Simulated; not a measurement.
Program: an electronic-structure code.

Input:

```yaml
crystal:
  lattice:
    - [-4.1337, -4.1337, 0.0]
    - [4.1337, -4.1337, 0.0]
    - [0.0, 0.0, 5.3034]
  atoms:
    - { symbol: Si, position: [0.49918219, 0.49444411, 0.00965352] }
    - { symbol: Si, position: [-0.00081754, 0.49899585, 0.25083355] }
    - { symbol: O, position: [0.19425373, 0.49744702, 0.00279498] }
    - { symbol: O, position: [-0.00079579, 0.19448883, 0.25084237] }
    - { symbol: O, position: [0.80410919, 0.49745997, 0.00280431] }
    - { symbol: O, position: [-0.0008027, 0.80457454, 0.25083224] }
    - { symbol: Si, position: [0.4991778, 0.49438413, 0.49194479] }
    - { symbol: Si, position: [-0.00081447, 0.49751791, 0.75082933] }
    - { symbol: O, position: [0.19425781, 0.49744692, 0.49885795] }
    - { symbol: O, position: [-0.00079884, 0.19432836, 0.75084365] }
    - { symbol: O, position: [0.80411813, 0.49746674, 0.49886879] }
    - { symbol: O, position: [-0.00079965, 0.80425165, 0.75083999] }
    - { symbol: Si, position: [-0.00080205, 0.00041009, 0.00161036] }
    - { symbol: Si, position: [0.49919786, 0.00673108, 0.2508441] }
    - { symbol: O, position: [0.69426379, 0.00545071, 0.00251718] }
    - { symbol: O, position: [0.49917383, 0.70009869, 0.25082686] }
    - { symbol: O, position: [0.30413517, 0.005457, 0.00251328] }
    - { symbol: Si, position: [-0.0008023, 0.00040582, 0.50007384] }
    - { symbol: Si, position: [0.49919252, -0.00117068, 0.75083599] }
    - { symbol: O, position: [0.69426462, 0.00544876, 0.49917096] }
    - { symbol: O, position: [0.49919215, 0.69408974, 0.75082756] }
    - { symbol: O, position: [0.30413151, 0.00543236, 0.49917238] }
    - { symbol: O, position: [0.49918144, 0.3030223, 0.75083503] }
basis:
  ecutwfc: 500.0
kpoints:
  mp_grid: { grid: [2, 2, 2] }
hamiltonian:
  xc: r2scan
  pseudopotentials: { kind: paw, paw: { folder: soft_1 } }
scf:
  occupations: { method: fermi_dirac, width: 0.05 }
  lower_state_search: "off"
  max_iter: 96
neb:
  images: 3
  f_tol: 0.05
  initial_path: linear
  max_iterations: 8
  final_atoms:
    - { symbol: Si, position: [0.49918219, 0.49444411, 0.00965352] }
    - { symbol: Si, position: [-0.00081754, 0.49899585, 0.25083355] }
    - { symbol: O, position: [0.19425373, 0.49744702, 0.00279498] }
    - { symbol: O, position: [-0.00079579, 0.19448883, 0.25084237] }
    - { symbol: O, position: [0.80410919, 0.49745997, 0.00280431] }
    - { symbol: O, position: [-0.0008027, 0.80457454, 0.25083224] }
    - { symbol: Si, position: [0.4991778, 0.49438413, 0.49194479] }
    - { symbol: Si, position: [-0.00081447, 0.49751791, 0.75082933] }
    - { symbol: O, position: [0.19425781, 0.49744692, 0.49885795] }
    - { symbol: O, position: [-0.00079884, 0.19432836, 0.75084365] }
    - { symbol: O, position: [0.80411813, 0.49746674, 0.49886879] }
    - { symbol: O, position: [-0.00079965, 0.80425165, 0.75083999] }
    - { symbol: Si, position: [-0.00080205, 0.00041009, 0.00161036] }
    - { symbol: Si, position: [0.49919786, 0.00673108, 0.2508441] }
    - { symbol: O, position: [0.69426379, 0.00545071, 0.00251718] }
    - { symbol: O, position: [0.49917383, 0.70009869, 0.25082686] }
    - { symbol: O, position: [0.30413517, 0.005457, 0.00251328] }
    - { symbol: Si, position: [-0.0008023, 0.00040582, 0.50007384] }
    - { symbol: Si, position: [0.49919252, -0.00117068, 0.75083599] }
    - { symbol: O, position: [0.69426462, 0.00544876, 0.49917096] }
    - { symbol: O, position: [0.49919215, 0.69408974, 0.75082756] }
    - { symbol: O, position: [0.30413151, 0.00543236, 0.49917238] }
    - { symbol: O, position: [0.49918144, 0.3030223, 0.75083503] }
  order_check: true
```

Launched with:

```bash
$ dft run input.yaml --threads 2 --pin off --max-ram 5120MiB --backend cpu --events-out ev --progress --plain --runs-dir out
```

Q: What does the program answer?

A: The program refused the input.

```
Error: invalid value for `neb.final_atoms`: is identical to crystal.atoms — the two endpoints must differ for a path to exist
```

Timing: the r2SCAN path search behind this (23 atoms in its input) lasted 0.02 s of wall time on 2 threads of Arm Neoverse V1. The host was shared with other jobs. The program was a development build.
